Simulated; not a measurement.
# Ti5Te4: one candidate structure

Where does Ti5Te4 go from the start given, structure reported for this formula (I4/m, No. 87)?

Program: an electronic-structure code. Level of theory: DFT PBE, scalar-relativistic, plane waves, PAW. These are calculated values, not measurements.

1 further run of the same task is left out (it didn't finish).

### 1 The structure to begin with

The structure is tetragonal, space group I4/m (No. 87). The conventional cell has a = 10.164 Å, b = 10.164 Å, c = 3.772 Å, α = 90.00°, β = 90.00°, γ = 90.00°. Ti (site symmetry 4/m) has 4 Te at 2.91 Å and 8 Ti at 2.95 Å as nearest neighbours. Around Ti (site symmetry m) lie 5 Te at 2.77 to 2.82 Å and 2 Ti at 2.95 Å. Around Te (site symmetry m) lie 6 Ti at 2.77 to 2.91 Å.

As a file:

```xyz
9
Lattice="-5.0820 5.0820 1.8860 5.0820 -5.0820 1.8860 5.0820 5.0820 -1.8860" Properties=species:S:1:pos:R:3 pbc="T T T"
Ti    0.0000    0.0000    0.0000
Ti    3.1956    6.3505    0.0000
Ti    1.2685    1.8864    1.8860
Ti    1.8864   -1.2685    1.8860
Ti    3.8135    3.1956    0.0000
Te    0.5987    7.3211    0.0000
Te    2.2391    4.4833    1.8860
Te    4.4833   -2.2391    1.8860
Te    2.8429    0.5987    0.0000
```

### 2 A first look at the start

File input.yaml:

```yaml
crystal:
  lattice:
    - [-5.082, 5.082, 1.886]
    - [5.082, -5.082, 1.886]
    - [5.082, 5.082, -1.886]
  atoms:
    - { symbol: Ti, position: [0.0, 0.0, 0.0] }
    - { symbol: Ti, position: [0.6248, 0.3144, 0.9392] }
    - { symbol: Ti, position: [0.6856, 0.6248, 0.3104] }
    - { symbol: Ti, position: [0.3752, 0.6856, 0.0608] }
    - { symbol: Ti, position: [0.3144, 0.3752, 0.6896] }
    - { symbol: Te, position: [0.7203, 0.0589, 0.7792] }
    - { symbol: Te, position: [0.9411, 0.7203, 0.6614] }
    - { symbol: Te, position: [0.2797, 0.9411, 0.2208] }
    - { symbol: Te, position: [0.0589, 0.2797, 0.3386] }
basis:
  ecutwfc: 420
kpoints:
  mp_grid: { grid: [6, 6, 6] }
hamiltonian:
  xc: pbe
scf:
  occupations: { method: gaussian, width: 0.1 }
  lower_state_search: "off"
output:
  forces: true
  stress: true
  eigenvalues: true
```

Launch:

```console
dft run input.yaml --threads 4 --pin off --max-ram 10240MiB --backend cpu --events-out ev --progress --plain --runs-dir out
```

What it wrote, cut to the lines that bear on the results:

```text
Warning: RAYON_NUM_THREADS=4 ignored (pool sized by the plan → 4); use --threads N
[...]
Pseudopotentials: kind: paw
Pseudopotential: Ti, paw, valence charge 12, recommended cutoff 420 eV (normal), Ti.paw
Pseudopotential: Te, paw, valence charge 16, recommended cutoff 420 eV (normal), Te.paw
Functional definition: PBE
[...]
Crystal: 9 atoms, lattice volume = 194.837 Å³
Basis set: ecut = 420 eV, 3815 PW (Γ), exchange–correlation on 100×100×100 points (8 copies of the dense FFT grid, shifted against one another)
Bands: 75, of which v1, the nominal top of the filled ones, is band 62 counted from 1 (61 counted from 0)
Symmetry: 8 space group operations
Space group: I4/m (ITA 87), of the structure as read, at distance tolerance 5.8e-5 Å
k-points: 36 of 216
[...]
SCF iter   1: F=—  HF=-40424.361961 eV  |F-HF|=—  |Δ(HF+E_count)|=         —  Δρ=3.58e-3  dr2=1.41e-2  ethr=1.77e-3  ⟨swp⟩=6.6  Hψ=10624  notcnv=0
[...]
SCF iter   7: F=-40424.358612 eV  HF=-40424.358612 eV  |F-HF|=4.87e-10  |Δ(HF+E_count)|=   7.04e-9  Δρ=2.35e-6  dr2=9.04e-9  ethr=8.06e-11  ⟨swp⟩=9.6  Hψ=10881  notcnv=0
[...]
SCF converged after 7 iterations
Free energy (F): -40424.358612 eV
[...]
E sigma→0 (E₀):  -40424.340491 eV
Entropy (-TS):   -0.036242 eV (-4.027 meV/atom)
Fermi energy:    12.876425 eV
[...]
--- Forces (eV/Å), atoms counted from 1 ---
  atom   1  Ti     0.00000000    -0.00000000    -0.00000000
  atom   2  Ti    -0.05347632    -0.19845655     0.00000000
  atom   3  Ti    -0.19845655     0.05347632     0.00000000
  atom   4  Ti     0.05347632     0.19845655     0.00000000
  atom   5  Ti     0.19845655    -0.05347632    -0.00000000
  atom   6  Te    -0.20699186    -0.01856377     0.00000000
  atom   7  Te    -0.01856377     0.20699186    -0.00000000
  atom   8  Te     0.20699186     0.01856377     0.00000000
[...]
--- Stress (GPa, compression-positive) ---
        0.784071      -0.000000      -0.000000
        0.000000       0.784071       0.000000
       -0.000000       0.000000      -0.726460
  P = ⅓ Tr σ = 0.2806 GPa (2.806 kbar)
--- Band table (eV; the first three rows and the last of 36) ---
[...]
```

It took 5.1 s on 4 threads of Intel Xeon 6975P-C (Granite Rapids), shared host; peak memory 0.93 GiB.

From the probe: pressure 0.3 GPa, largest force 0.21 eV/Å, gap on this mesh none (metal). By this gap the next run takes a mesh of 10×10×10.

[end of part 1 of 2]
